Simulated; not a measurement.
# Al2O3: a line through a two-coordinate scan

How does the energy of Al2O3 (R-3c, No. 167; 10 atoms in the cell) vary with amplitude of mode 5 (373 cm⁻¹), at amplitude of mode 10 (419 cm⁻¹) = 0.000 Å?

Program: an electronic-structure code. Level of theory: DFT LDA, scalar-relativistic, plane waves, PAW. These are calculated values, not measurements.

70 further runs of the same task are left out: 1 that didn't finish, 69 set aside as unsound or not needed.

## 1. The system as given

It takes space group R-3c (No. 167, trigonal). The conventional cell has a = 4.729 Å, b = 4.729 Å, c = 12.890 Å, α = 90.00°, β = 90.00°, γ = 120.00°. Al (site symmetry 3) is surrounded by 6 O at 1.84 to 1.95 Å. Around O (site symmetry 2) lie 4 Al at 1.84 to 1.95 Å.

Coordinates:

```
CELL_PARAMETERS angstrom
2.36445 1.36511 4.29655
-2.36445 1.36511 4.29655
0.00000 -2.73023 4.29655
ATOMIC_POSITIONS crystal
Al 0.85198 0.85198 0.85198
Al 0.64802 0.64802 0.64802
Al 0.14802 0.14802 0.14802
Al 0.35198 0.35198 0.35198
O 0.05583 0.44417 0.75000
O 0.75000 0.05583 0.44417
O 0.44417 0.75000 0.05583
O 0.94417 0.55583 0.25000
O 0.25000 0.94417 0.55583
O 0.55583 0.25000 0.94417
```

This cell was relaxed beforehand with the same method: volume 8.32 Å³/atom, gap on the mesh 6.44 eV.

## 2. The scan

The energy is mapped over two normal modes frozen in (zone-centre modes of the cell shown).

First coordinate, amplitude of mode 5 (373 cm⁻¹), largest displacement: 11 values from −0.151 Å. Second coordinate, amplitude of mode 10 (419 cm⁻¹), largest displacement: 11 values from −0.064 Å.

Nothing else is relaxed (the cell and all other modes fixed). Energies count from the relaxed high-symmetry cell. Points are written as (first, second).

The modes come from a phonon run on the reference cell, made beforehand.

The patterns, per unit of each coordinate (Å):

| atom | x1 | y1 | z1 | x2 | y2 | z2 |
| --- | --- | --- | --- | --- | --- | --- |
| Al1 | -0.020 | -0.077 | 0.000 | 0.000 | 0.000 | 1.000 |
| Al2 | -0.021 | 0.077 | 0.000 | 0.000 | 0.000 | -1.000 |
| Al3 | 0.020 | 0.077 | 0.000 | 0.000 | 0.000 | -1.000 |
| Al4 | 0.021 | -0.077 | 0.000 | 0.000 | 0.000 | 1.000 |
| O5 | 0.031 | 0.002 | 0.002 | -0.216 | 0.000 | 0.000 |
| O6 | 0.582 | 0.318 | -0.748 | 0.108 | -0.187 | 0.000 |
| O7 | 0.581 | -0.317 | 0.746 | 0.108 | 0.187 | 0.000 |
| O8 | -0.031 | -0.002 | -0.002 | 0.216 | 0.000 | 0.000 |
| O9 | -0.582 | -0.318 | 0.748 | -0.108 | 0.187 | 0.000 |
| O10 | -0.581 | 0.317 | -0.746 | -0.108 | -0.187 | 0.000 |

## 3. Point (−0.151 Å, 0.000 Å)

input.yaml reads:

```yaml
crystal:
  lattice:
    - [2.3644468718, 1.3651140379, 4.2965541833]
    - [-2.3644468718, 1.3651140379, 4.2965541833]
    - [0.0, -2.7302280758, 4.2965541833]
  atoms:
    - { symbol: Al, position: [0.8540581515, 0.8527560141, 0.8491329819] }
    - { symbol: Al, position: [0.647256872, 0.6459323964, 0.6508635841] }
    - { symbol: Al, position: [0.1459418485, 0.1472439859, 0.1508670181] }
    - { symbol: Al, position: [0.352743128, 0.3540676036, 0.3491364159] }
    - { symbol: O, position: [0.0547861107, 0.44510424, 0.7500409975] }
    - { symbol: O, position: [0.7343003321, 0.0773156056, 0.4646736842] }
    - { symbol: O, position: [0.4227353441, 0.7656586703, 0.0353850155] }
    - { symbol: O, position: [0.9452138893, 0.55489576, 0.2499590025] }
    - { symbol: O, position: [0.2656996679, 0.9226843944, 0.5353263158] }
    - { symbol: O, position: [0.5772646559, 0.2343413297, 0.9646149845] }
basis:
  ecutwfc: 520.0
kpoints:
  mp_grid: { grid: [6, 6, 6] }
hamiltonian:
  xc: lda
  pseudopotentials: { kind: paw, paw: { folder: soft_1 } }
scf:
  occupations: { method: gaussian, width: 0.05 }
output:
  forces: true
  stress: true
  eigenvalues: true
```

On the command line:

```bash
$ dft run input.yaml --threads 4 --pin off --max-ram 8192MiB --backend cpu --events-out ev --progress --plain --runs-dir out
```

The log of the run, shortened:

```text
Warning: <dir> the record states the generating functional pbe (its physics header spells it `PBE`), which answers neither for hamiltonian.xc's functional nor for the lda family's — results may be inconsistent (PPs are generated against a specific XC)
[...]
Warning: RAYON_NUM_THREADS=4 ignored (pool sized by the plan → 4); use --threads N
[...]
Pseudopotentials: kind: paw
Pseudopotential: Al, paw, valence charge 3, recommended cutoff 420 eV (normal), <dir>
Pseudopotential: O, paw, valence charge 6, recommended cutoff 420 eV (normal), <dir>
Functional definition: SPW92
[...]
Crystal: 10 atoms, lattice volume = 83.209 Å³
Basis set: ecut = 520 eV, 2259 PW (Γ)
Bands: 34, of which v1, the nominal top of the filled ones, is band 24 counted from 1 (23 counted from 0)
Symmetry: 2 space group operations
Space group: P-1 (ITA 2), of the structure as read, at distance tolerance 4.4e-5 Å
k-points: 112 of 216
[...]
SCF iter   1: F=—  HF=-5403.306447 eV  |F-HF|=—  |Δ(HF+E_count)|=         —  Δρ=1.24e-1  dr2=1.18e1  ethr=3.10e-3  ⟨swp⟩=7.5  Hψ=19389  notcnv=0  defer=33
[...]
SCF iter   8: F=-5399.557638 eV  HF=-5399.557638 eV  |F-HF|=4.11e-8  |Δ(HF+E_count)|=   2.85e-7  Δρ=1.12e-5  dr2=8.55e-8  ethr=2.08e-10  ⟨swp⟩=10.8  Hψ=19927  notcnv=0
[...]
SCF converged after 8 iterations
Free energy (F): -5399.557638 eV
[...]
E sigma→0 (E₀):  -5399.557638 eV
Fermi energy:    10.941059 eV
[...]
--- Forces (eV/Å), atoms counted from 1 ---
  atom   1  Al     0.05205438    -0.13426044     0.16680970
  atom   2  Al     0.05087486     0.13325774    -0.16692121
  atom   3  Al    -0.05205438     0.13426044    -0.16680970
  atom   4  Al    -0.05087486    -0.13325774     0.16692121
  atom   5  O     -0.08741037     0.00226286     0.00280065
  atom   6  O      0.58175792     0.57908961    -0.86653499
  atom   7  O      0.58097076    -0.57613146     0.86381191
  atom   8  O      0.08741037    -0.00226286    -0.00280065
[...]
--- Stress (GPa, compression-positive) ---
       -2.599269       0.002272       0.003893
        0.002272       3.826557       0.483203
        0.003893       0.483203       0.946392
  P = ⅓ Tr σ = 0.7246 GPa (7.246 kbar)
--- Band table (eV; the first three rows and the last of 112) ---
[...]
```

It took 7.1 s on 4 threads of Arm Neoverse V1, shared host; peak memory 0.59 GiB.

Energy on the map's scale: 0.362 eV.

## 4. Point (−0.121 Å, 0.000 Å)

input.yaml reads:

```yaml
crystal:
  lattice:
    - [2.3644468718, 1.3651140379, 4.2965541833]
    - [-2.3644468718, 1.3651140379, 4.2965541833]
    - [0.0, -2.7302280758, 4.2965541833]
  atoms:
    - { symbol: Al, position: [0.8536429977, 0.8526012877, 0.849702862] }
    - { symbol: Al, position: [0.6474090211, 0.6463494406, 0.6502943908] }
    - { symbol: Al, position: [0.1463570023, 0.1473987123, 0.150297138] }
    - { symbol: Al, position: [0.3525909789, 0.3536505594, 0.3497056092] }
    - { symbol: O, position: [0.0549946707, 0.4449176098, 0.750032798] }
    - { symbol: O, position: [0.7374402657, 0.0730182666, 0.4605731652] }
    - { symbol: O, position: [0.4270224932, 0.7625269363, 0.0394737945] }
    - { symbol: O, position: [0.9450053293, 0.5550823902, 0.249967202] }
    - { symbol: O, position: [0.2625597343, 0.9269817334, 0.5394268348] }
    - { symbol: O, position: [0.5729775068, 0.2374730637, 0.9605262055] }
basis:
  ecutwfc: 520.0
kpoints:
  mp_grid: { grid: [6, 6, 6] }
hamiltonian:
  xc: lda
  pseudopotentials: { kind: paw, paw: { folder: soft_1 } }
scf:
  occupations: { method: gaussian, width: 0.05 }
output:
  forces: true
  stress: true
  eigenvalues: true
```

On the command line:

```bash
$ dft run input.yaml --threads 4 --pin off --max-ram 8192MiB --backend cpu --events-out ev --progress --plain --runs-dir out
```

The log of the run, shortened:

```text
[...]
SCF converged after 9 iterations
Free energy (F): -5399.686257 eV
[...]
E sigma→0 (E₀):  -5399.686257 eV
Fermi energy:    10.924327 eV
[...]
--- Forces (eV/Å), atoms counted from 1 ---
  atom   1  Al     0.02627089    -0.10974083     0.10769860
  atom   2  Al     0.02540540     0.10906436    -0.10775632
  atom   3  Al    -0.02627089     0.10974083    -0.10769860
  atom   4  Al    -0.02540540    -0.10906436     0.10775632
  atom   5  O     -0.05125856     0.00178814     0.00217331
  atom   6  O      0.48757602     0.43642576    -0.70192615
  atom   7  O      0.48677901    -0.43433420     0.69979189
  atom   8  O      0.05125856    -0.00178814    -0.00217331
[...]
--- Stress (GPa, compression-positive) ---
       -2.086720       0.002396       0.002629
        0.002396       2.880571       0.239453
        0.002629       0.239452       0.621501
  P = ⅓ Tr σ = 0.4718 GPa (4.718 kbar)
--- Band table (eV; the first three rows and the last of 112) ---
[...]
```

Wall time 7.2 s (4 threads of Arm Neoverse V1, shared host); peak memory 0.59 GiB.

That is 0.234 eV from the zero.

## 5. Point (−0.091 Å, 0.000 Å)

input.yaml reads:

```yaml
crystal:
  lattice:
    - [2.3644468718, 1.3651140379, 4.2965541833]
    - [-2.3644468718, 1.3651140379, 4.2965541833]
    - [0.0, -2.7302280758, 4.2965541833]
  atoms:
    - { symbol: Al, position: [0.8532278439, 0.8524465614, 0.8502727421] }
    - { symbol: Al, position: [0.6475611702, 0.6467664848, 0.6497251975] }
    - { symbol: Al, position: [0.1467721561, 0.1475534386, 0.1497272579] }
    - { symbol: Al, position: [0.3524388298, 0.3532335152, 0.3502748025] }
    - { symbol: O, position: [0.0552032307, 0.4447309797, 0.7500245985] }
    - { symbol: O, position: [0.7405801993, 0.0687209276, 0.4564726463] }
    - { symbol: O, position: [0.4313096422, 0.7593952022, 0.0435625735] }
    - { symbol: O, position: [0.9447967693, 0.5552690203, 0.2499754015] }
    - { symbol: O, position: [0.2594198007, 0.9312790724, 0.5435273537] }
    - { symbol: O, position: [0.5686903578, 0.2406047978, 0.9564374265] }
basis:
  ecutwfc: 520.0
kpoints:
  mp_grid: { grid: [6, 6, 6] }
hamiltonian:
  xc: lda
  pseudopotentials: { kind: paw, paw: { folder: soft_1 } }
scf:
  occupations: { method: gaussian, width: 0.05 }
output:
  forces: true
  stress: true
  eigenvalues: true
```

On the command line:

```bash
$ dft run input.yaml --threads 4 --pin off --max-ram 8192MiB --backend cpu --events-out ev --progress --plain --runs-dir out
```

The log of the run, shortened:

```text
[...]
SCF converged after 9 iterations
Free energy (F): -5399.787511 eV
[...]
E sigma→0 (E₀):  -5399.787511 eV
Fermi energy:    10.905726 eV
[...]
--- Forces (eV/Å), atoms counted from 1 ---
  atom   1  Al     0.00825468    -0.08474943     0.06101259
  atom   2  Al     0.00766278     0.08433762    -0.06103702
  atom   3  Al    -0.00825468     0.08474943    -0.06101259
  atom   4  Al    -0.00766278    -0.08433762     0.06103702
  atom   5  O     -0.02391055     0.00132591     0.00158163
  atom   6  O      0.38238007     0.30608573    -0.53313730
  atom   7  O      0.38165912    -0.30472660     0.53157190
  atom   8  O      0.02391055    -0.00132591    -0.00158163
[...]
--- Stress (GPa, compression-positive) ---
       -1.565985       0.002230       0.001607
        0.002230       2.016790       0.074990
        0.001607       0.074990       0.357995
  P = ⅓ Tr σ = 0.2696 GPa (2.696 kbar)
--- Band table (eV; the first three rows and the last of 112) ---
[...]
```

Wall time 7.2 s (4 threads of Arm Neoverse V1, shared host); peak memory 0.59 GiB.

That is 0.133 eV from the zero.

## 6. Point (−0.060 Å, 0.000 Å)

input.yaml reads:

```yaml
crystal:
  lattice:
    - [2.3644468718, 1.3651140379, 4.2965541833]
    - [-2.3644468718, 1.3651140379, 4.2965541833]
    - [0.0, -2.7302280758, 4.2965541833]
  atoms:
    - { symbol: Al, position: [0.8528126901, 0.8522918351, 0.8508426223] }
    - { symbol: Al, position: [0.6477133193, 0.6471835291, 0.6491560041] }
    - { symbol: Al, position: [0.1471873099, 0.1477081649, 0.1491573777] }
    - { symbol: Al, position: [0.3522866807, 0.3528164709, 0.3508439959] }
    - { symbol: O, position: [0.0554117907, 0.4445443496, 0.750016399] }
    - { symbol: O, position: [0.7437201329, 0.0644235886, 0.4523721273] }
    - { symbol: O, position: [0.4355967913, 0.7562634681, 0.0476513526] }
    - { symbol: O, position: [0.9445882093, 0.5554556504, 0.249983601] }
    - { symbol: O, position: [0.2562798671, 0.9355764114, 0.5476278727] }
    - { symbol: O, position: [0.5644032087, 0.2437365319, 0.9523486474] }
basis:
  ecutwfc: 520.0
kpoints:
  mp_grid: { grid: [6, 6, 6] }
hamiltonian:
  xc: lda
  pseudopotentials: { kind: paw, paw: { folder: soft_1 } }
scf:
  occupations: { method: gaussian, width: 0.05 }
output:
  forces: true
  stress: true
  eigenvalues: true
  write_density: true
  write_potential: true
  elf: true
  volumetric_format: npy
```

On the command line:

```bash
$ dft run input.yaml --threads 4 --pin off --max-ram 8192MiB --backend cpu --events-out ev --progress --plain --runs-dir out
```

The log of the run, shortened:

```text
Warning: <dir> the record states the generating functional pbe (its physics header spells it `PBE`), which answers neither for hamiltonian.xc's functional nor for the lda family's — results may be inconsistent (PPs are generated against a specific XC)
[...]
Warning: RAYON_NUM_THREADS=4 ignored (pool sized by the plan → 4); use --threads N
[...]
[... 4 set-up lines as earlier in the session ...]
[...]
Crystal: 10 atoms, lattice volume = 83.209 Å³
Basis set: ecut = 520 eV, 2259 PW (Γ)
Bands: 34, of which v1, the nominal top of the filled ones, is band 24 counted from 1 (23 counted from 0)
[... 2 set-up lines as earlier in the session ...]
k-points: 112 of 216
[...]
SCF iter   1: F=—  HF=-5403.566001 eV  |F-HF|=—  |Δ(HF+E_count)|=         —  Δρ=1.23e-1  dr2=1.16e1  ethr=3.10e-3  ⟨swp⟩=7.6  Hψ=19507  notcnv=0  defer=35
[...]
SCF iter   8: F=-5399.860692 eV  HF=-5399.860692 eV  |F-HF|=4.58e-9  |Δ(HF+E_count)|=   1.78e-7  Δρ=4.38e-6  dr2=1.58e-8  ethr=2.08e-10  ⟨swp⟩=16.7  Hψ=30055  notcnv=0
[...]
SCF converged after 8 iterations
Free energy (F): -5399.860692 eV
[...]
E sigma→0 (E₀):  -5399.860692 eV
Fermi energy:    10.885257 eV
[...]
--- Forces (eV/Å), atoms counted from 1 ---
  atom   1  Al    -0.00207844    -0.05859900     0.02724692
  atom   2  Al    -0.00243686     0.05838970    -0.02725432
  atom   3  Al     0.00207844     0.05859900    -0.02724692
  atom   4  Al     0.00243686    -0.05838970     0.02725432
  atom   5  O     -0.00586355     0.00087491     0.00102345
  atom   6  O      0.26605615     0.18925342    -0.36004776
  atom   7  O      0.26549516    -0.18848834     0.35902906
  atom   8  O      0.00586355    -0.00087491    -0.00102345
[...]
--- Stress (GPa, compression-positive) ---
       -1.042076       0.001772       0.000822
        0.001772       1.243456      -0.016153
        0.000822      -0.016153       0.162151
  P = ⅓ Tr σ = 0.1212 GPa (1.212 kbar)
--- Band table (eV; the first three rows and the last of 112) ---
[...]
```

It took 8.8 s on 4 threads of Arm Neoverse V1, shared host; peak memory 0.6 GiB.

The maps below are laid out on this run's own conventional cell (a, b, c = 8.191, 4.729, 5.091 Å).

Density in a lattice plane of the grid's cell (edges 8.19 and 4.73 Å, at 0.240 of the third edge), which holds O.

Ten even steps from ' ' (0.09 e/Å³) to '@' (7.84 e/Å³):
```
          ::--::          ::++==..      ..++++::
        ..**@@++..      ..==@@%%::      --%%@@--
        ..++##==..        ::==--..      ..====..
          ......                                
                                                
                                                
  ::++==..      ..++++::          ::--::        
..==@@%%::      --%%@@--        ..**@@++..      
  ::==--..      ..====..        ..++##==..      
                                  ......        
                                                
                                                
```
Columns run along the first of these edges and rows up along the second, over one cell in 24 and 12 even steps from the bottom left corner. Atoms in the plane (fractional): O at (0.25, 0.81), O at (0.75, 0.31), O at (0.40, 0.34), O at (0.90, 0.84), O at (0.10, 0.34), O at (0.60, 0.84).

ELF in the same plane.

Ten even steps from '0' (0.04) to '9' (0.84):
```
931699999515998895169889
831697489614983595169549
710598688402799993049999
200159984000389961017997
011102420111024200001341
688852126888510146764101
998895169889931699999515
983595169549831697489614
799993049999710598688402
389961017997200159984000
024200001341011102420111
510146764101688852126888
```
Columns run along the first of these edges and rows up along the second, over one cell in 24 and 12 even steps from the bottom left corner. Atoms in the plane (fractional): O at (0.25, 0.81), O at (0.75, 0.31), O at (0.40, 0.34), O at (0.90, 0.84), O at (0.10, 0.34), O at (0.60, 0.84).

Both are smooth fields of the valence electrons: close to the nuclei they are not physical.

The highest ELF values outside the cores: 0.86 on the O–Al line, 0.7 Å from O; 0.85 in the shell around O, 0.6 Å from O.

Energy on the map's scale: 0.059 eV.

## 7. The run at (−0.030 Å, 0.000 Å)

input.yaml reads:

```yaml
crystal:
  lattice:
    - [2.3644468718, 1.3651140379, 4.2965541833]
    - [-2.3644468718, 1.3651140379, 4.2965541833]
    - [0.0, -2.7302280758, 4.2965541833]
  atoms:
    - { symbol: Al, position: [0.8523975363, 0.8521371088, 0.8514125024] }
    - { symbol: Al, position: [0.6478654684, 0.6476005733, 0.6485868108] }
    - { symbol: Al, position: [0.1476024637, 0.1478628912, 0.1485874976] }
    - { symbol: Al, position: [0.3521345316, 0.3523994267, 0.3514131892] }
    - { symbol: O, position: [0.0556203506, 0.4443577195, 0.7500081995] }
    - { symbol: O, position: [0.7468600664, 0.0601262496, 0.4482716084] }
    - { symbol: O, position: [0.4398839403, 0.7531317341, 0.0517401316] }
    - { symbol: O, position: [0.9443796494, 0.5556422805, 0.2499918005] }
    - { symbol: O, position: [0.2531399336, 0.9398737504, 0.5517283916] }
    - { symbol: O, position: [0.5601160597, 0.2468682659, 0.9482598684] }
basis:
  ecutwfc: 520.0
kpoints:
  mp_grid: { grid: [6, 6, 6] }
hamiltonian:
  xc: lda
  pseudopotentials: { kind: paw, paw: { folder: soft_1 } }
scf:
  occupations: { method: gaussian, width: 0.05 }
output:
  forces: true
  stress: true
  eigenvalues: true
```

On the command line:

```bash
$ dft run input.yaml --threads 4 --pin off --max-ram 8192MiB --backend cpu --events-out ev --progress --plain --runs-dir out
```

The log of the run, shortened:

```text
[...]
SCF converged after 9 iterations
Free energy (F): -5399.905106 eV
[...]
E sigma→0 (E₀):  -5399.905106 eV
Fermi energy:    10.863499 eV
[...]
--- Forces (eV/Å), atoms counted from 1 ---
  atom   1  Al    -0.00481031    -0.03058416     0.00679621
  atom   2  Al    -0.00497362     0.03051353    -0.00679732
  atom   3  Al     0.00481031     0.03058416    -0.00679621
  atom   4  Al     0.00497362    -0.03051353     0.00679732
  atom   5  O      0.00236351     0.00043328     0.00049703
  atom   6  O      0.13855141     0.08698528    -0.18243996
  atom   7  O      0.13823201    -0.08667352     0.18194353
  atom   8  O     -0.00236351    -0.00043328    -0.00049703
[...]
--- Stress (GPa, compression-positive) ---
       -0.519081       0.001026       0.000279
        0.001026       0.568567      -0.039547
        0.000279      -0.039547       0.040498
  P = ⅓ Tr σ = 0.0300 GPa (0.300 kbar)
--- Band table (eV; the first three rows and the last of 112) ---
[...]
```

Run time: 7.3 s. Hardware: 4 threads of Arm Neoverse V1, shared host; peak memory 0.59 GiB.

On the map this point reads 0.015 eV.

(Continued in part 2 of 2.)
